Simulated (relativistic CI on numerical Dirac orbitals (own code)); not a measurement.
# Fm I (Fm): levels and lines, part 2 of 2

What are the lowest levels and the strongest lines of Fm? One CI run answers it; further runs change one setting each.

Calculated with an in-house relativistic CI code, version 4; Dirac-Coulomb-Breit CI, KLI orbitals optimised for each configuration. Earlier steps stand in the parts before.

## (5) Without QED terms

Input settings:

```ini
atom Fm  Z=100  charge=0  electrons=100
nucleus A=257  rms_radius_fm=5.8852
hamiltonian dirac-coulomb  breit=on  qed=off  c_scale=1
orbitals kli  potential=per-configuration
slater_scale 0.85
correlation p86
mixing on
configurations
  [Rn] 5f12 7s2
  [Rn] 5f12 7s 7p
  [Rn] 5f12 7s 7d
  [Rn] 5f12 6d 7s
  [Rn] 5f13 7s
  [Rn] 5f12 7s 8s
  [Rn] 5f11 6d 7s2
  [Rn] 5f13 7p
  [Rn] 5f12 7s 8p
  [Rn] 5f12 6d 7p
  [Rn] 5f12 7s 9s
  [Rn] 5f11 7s2 7p
  [Rn] 5f14
  [Rn] 5f12 7s 9p
end
```

Main fields:

```text
{
  "status": "converged",
  "levels [i, E_cm, J2, conf, term, w_term, w_jj]": [
    [0, 0, 12, "5f12 7s2", "3H", 0.9651, 0.9453],
    [1, 3301.1265, 8, "5f12 7s2", "3F", 0.5991, 0.9896],
    [2, 11455.379, 12, "5f11 7s2 6d", "5G*", 0.7017, 0.851],
    [3, 12498.697, 14, "5f11 7s2 6d", "5H*", 0.6953, 0.7462],
    [4, 12564.417, 4, "5f12 7s2", "1D", 0.4618, 0.8551],
    [5, 12922.553, 12, "5f12 7s 7p", "5G*", 0.6317, 0.8849],
    [6, 13133.708, 10, "5f12 7s2", "3H", 0.9906, 0.9906],
    [7, 13291.257, 18, "5f11 7s2 6d", "3L*", 0.4786, 0.882],
    [8, 14269.777, 12, "5f12 7s 7p", "3I*", 0.3563, 0.8047],
    [9, 14272.295, 16, "5f11 7s2 6d", "5I*", 0.4714, 0.7993],
    [10, 14400.138, 14, "5f12 7s 7p", "5I*", 0.3338, 0.7841],
    [11, 14484.932, 20, "5f11 7s2 6d", "5L*", 0.892, 0.8855],
    [12, 14656.411, 14, "5f11 7s2 7p", "5H", 0.5866, 0.8721],
    [13, 14800.455, 10, "5f12 7s 7p", "3G*", 0.3371, 0.7318],
    [14, 14966.906, 16, "5f11 7s2 7p", "3K", 0.476, 0.8773],
    [15, 15770.218, 18, "5f11 7s2 6d", "5K*", 0.6929, 0.8731],
    "... 184 more rows left out ..."
  ],
  "n_levels_all": 2222,
  "total_energy [Ha]": -34819.774951,
  "configurations [conf, odd, states, E_av_cm, breit_Ha, qed_Ha, corr_Ha]": [
    ["5f12 7s2", 0, 91, 19151.9, 51.22, 36.67, -7.324],
    ["5f12 7s 7p", 1, 1092, 38717.6, 51.22, 36.67, -7.317],
    ["5f12 7s 7d", 0, 1820, 56585, 51.22, 36.67, -7.306],
    ["5f12 7s 6d", 0, 1820, 43594.7, 51.22, 36.67, -7.323],
    ["5f13 7s", 1, 28, 45883.1, 51.22, 36.67, -7.341],
    ["5f12 7s 8s", 0, 364, 49205.4, 51.22, 36.67, -7.309],
    ["5f11 7s2 6d", 1, 3640, 52979.9, 51.23, 36.67, -7.31],
    ["5f13 7p", 0, 84, 61990.7, 51.22, 36.67, -7.335],
    ["5f12 7s 8p", 1, 1092, 55094.7, 51.22, 36.67, -7.306],
    ["5f12 6d 7p", 1, 5460, 66287.1, 51.22, 36.67, -7.319],
    ["5f12 7s 9s", 0, 364, 58141.2, 51.22, 36.67, -7.303],
    ["5f11 7s2 7p", 0, 2184, 56665.9, 51.23, 36.67, -7.3],
    ["5f14", 0, 1, 104815, 51.22, 36.67, -7.353],
    ["5f12 7s 9p", 1, 1092, 60461.6, 51.22, 36.67, -7.302]
  ],
  "ionisation_energy [eV]": 5.9885
}
```

Wall time 2.8 s (1 thread of Arm Neoverse V2, shared host).

How the levels moved (cm⁻¹, from the main run's lowest level):

| level | main run | shift |
| --- | --- | --- |
| 5f12 7s2 [5f7/2^6] J=4 | 3299.3 | +1.8 |
| 5f11 7s2 6d 5G°6 | 11694.8 | -239.4 |
| 5f12 7s2 [5f7/2^6] J=2 | 12571.4 | -6.9 |
| 5f11 7s2 6d 5H°7 | 12740.1 | -241.4 |
| 5f12 7s 7p [5f7/2^6 7s 7p1/2] J=6° | 12834.7 | +87.8 |
| 5f12 7s2 3H5 | 13183.4 | -49.7 |
| 5f11 7s2 6d [5f7/2^5 6d3/2] J=9° | 13532.7 | -241.5 |
| 5f12 7s 7p [5f7/2^6 7s 7p1/2] J=6° (ii) | 14189.3 | +80.5 |
| 5f12 7s 7p [5f7/2^6 7s 7p1/2] J=7° | 14318.0 | +82.1 |
| 5f11 7s2 6d [5f7/2^5 6d3/2] J=8° | 14514.1 | -241.8 |
| 5f12 7s 7p [5f7/2^6 7s 7p1/2] J=5° | 14722.7 | +77.8 |
| 5f11 7s2 6d 5L°10 | 14734.0 | -249.1 |

## (6) Without configuration mixing

The settings differ from step 5 so:

```diff
@@ -2,3 +2,3 @@
 nucleus A=257  rms_radius_fm=5.8852
-hamiltonian dirac-coulomb  breit=on  qed=off  c_scale=1
+hamiltonian dirac-coulomb  breit=on  qed=on  c_scale=1
 orbitals kli  potential=per-configuration
@@ -6,3 +6,3 @@
 correlation p86
-mixing on
+mixing off
 configurations
```

Main fields:

```text
{
  "status": "converged",
  "levels [i, E_cm, J2, conf, term, w_term, w_jj]": [
    [0, 0, 12, "5f12 7s2", "3H", 0.9726, 0.9518],
    [1, 3346.131, 8, "5f12 7s2", "3F", 0.5998, 0.9985],
    [2, 11459.453, 12, "5f11 7s2 6d", "5G*", 0.7055, 0.8554],
    [3, 12511.236, 14, "5f11 7s2 6d", "5H*", 0.6951, 0.7539],
    [4, 12922.185, 4, "5f12 7s2", "1D", 0.468, 0.8638],
    [5, 13182.785, 12, "5f12 7s 7p", "5G*", 0.5374, 0.9215],
    [6, 13193.935, 10, "5f12 7s2", "3H", 1, 1],
    [7, 13269.679, 18, "5f11 7s2 6d", "3L*", 0.4788, 0.8825],
    [8, 14262.488, 16, "5f11 7s2 6d", "5I*", 0.4691, 0.8041],
    [9, 14470.964, 20, "5f11 7s2 6d", "5L*", 0.8916, 0.886],
    [10, 14757.07, 14, "5f11 7s2 7p", "5H", 0.5882, 0.877],
    [11, 14960.275, 12, "5f12 7s 7p", "3I*", 0.3373, 0.7254],
    [12, 14999.693, 14, "5f12 7s 7p", "5I*", 0.3588, 0.7322],
    [13, 15026.789, 16, "5f11 7s2 7p", "3K", 0.4775, 0.879],
    [14, 15462.399, 10, "5f12 7s 7p", "3G*", 0.3202, 0.6849],
    [15, 15756.751, 18, "5f11 7s2 6d", "5K*", 0.6929, 0.8736],
    "... 184 more rows left out ..."
  ],
  "n_levels_all": 2222,
  "total_energy [Ha]": -34783.103305,
  "configurations [conf, odd, states, E_av_cm, breit_Ha, qed_Ha, corr_Ha]": [
    ["5f12 7s2", 0, 91, 18932.9, 51.22, 36.67, -7.324],
    ["5f12 7s 7p", 1, 1092, 38405.8, 51.22, 36.67, -7.317],
    ["5f12 7s 7d", 0, 1820, 56279.9, 51.22, 36.67, -7.306],
    ["5f12 7s 6d", 0, 1820, 43256.3, 51.22, 36.67, -7.323],
    ["5f13 7s", 1, 28, 45362.6, 51.22, 36.67, -7.341],
    ["5f12 7s 8s", 0, 364, 48917, 51.22, 36.67, -7.309],
    ["5f11 7s2 6d", 1, 3640, 53026.1, 51.23, 36.67, -7.31],
    ["5f13 7p", 0, 84, 61358.9, 51.22, 36.67, -7.335],
    ["5f12 7s 8p", 1, 1092, 54792.9, 51.22, 36.67, -7.306],
    ["5f12 6d 7p", 1, 5460, 65828.7, 51.22, 36.67, -7.319],
    ["5f12 7s 9s", 0, 364, 57846.2, 51.22, 36.67, -7.303],
    ["5f11 7s2 7p", 0, 2184, 56774.3, 51.23, 36.67, -7.3],
    ["5f14", 0, 1, 104083, 51.22, 36.67, -7.353],
    ["5f12 7s 9p", 1, 1092, 60162, 51.22, 36.67, -7.302]
  ]
}
```

Run time: 3.1 s. Hardware: 1 thread of Arm Neoverse V2, shared host.

Shifts of the excitation energies against the main run, counted from its lowest level (cm⁻¹):

| level | main run | shift |
| --- | --- | --- |
| 5f12 7s2 [5f7/2^6] J=4 | 3299.3 | +46.8 |
| 5f11 7s2 6d 5G°6 | 11694.8 | -235.3 |
| 5f12 7s2 [5f7/2^6] J=2 | 12571.4 | +350.8 |
| 5f11 7s2 6d 5H°7 | 12740.1 | -228.9 |
| 5f12 7s 7p [5f7/2^6 7s 7p1/2] J=6° | 12834.7 | +348.1 |
| 5f12 7s2 3H5 | 13183.4 | +10.5 |
| 5f11 7s2 6d [5f7/2^5 6d3/2] J=9° | 13532.7 | -263.0 |
| 5f12 7s 7p [5f7/2^6 7s 7p1/2] J=6° (ii) | 14189.3 | +771.0 |
| 5f12 7s 7p [5f7/2^6 7s 7p1/2] J=7° | 14318.0 | +681.7 |
| 5f11 7s2 6d [5f7/2^5 6d3/2] J=8° | 14514.1 | -251.6 |
| 5f12 7s 7p [5f7/2^6 7s 7p1/2] J=5° | 14722.7 | +739.7 |
| 5f11 7s2 6d 5L°10 | 14734.0 | -263.0 |

## (7) The runs side by side

What follows sums up all 2 parts.

| run | time | mean size of shift, levels followed (cm⁻¹) | lowest level | ionisation energy (eV) |
| --- | --- | --- | --- | --- |
| main run | 3.1 s | 0 | 5f12 7s2 3H6 | 5.9787 |
| Slater integrals scaled by 1 | 3.1 s | 1539 | 5f12 7s2 3H6 | 5.9691 |
| correlation estimate lda-sx | 3.1 s | 387 | 5f12 7s2 3H6 | 6.1181 |
| without QED terms | 2.8 s | 133 | 5f12 7s2 3H6 | 5.9885 |
| without configuration mixing | 3.1 s | 349 | 5f12 7s2 3H6 | - |

The semi-empirical ionisation energy (NIST) is 6.5 eV.

## (8) Results

```
                                                                         quantity                                value
                                                                     lowest level                         5f12 7s2 3H6
                                                                 first excitation  5f12 7s2 [5f7/2^6] J=4, 3299.3 cm⁻¹
                                                 lowest level of the other parity       5f11 7s2 6d 5G°6, 11694.8 cm⁻¹
                                                              levels in the model                                 2222
fastest E1 line (by rate) to the lowest level among the lowest 200 of 2222 levels       431.7 nm, from 5f12 7s 7p 3I°7
                                                                ionisation energy                            5.9787 eV
                                         ionisation energy, semi-empirical (NIST)                               6.5 eV
```

In words: 5f12 7s2 3H6 comes out lowest; its LS label holds 96 % and its jj label 95 %; over the low levels the means are 60 and 86 %, so jj coupling describes them better. The ionisation energy from the two ground configurations alone is 8.0 % below the semi-empirical value. The largest mover is «Slater integrals scaled by 1» (1539 cm⁻¹ on average). Near neutrality, missing correlation can shift configurations against each other by thousands of cm⁻¹. Lifetimes count radiative decay inside the model alone.
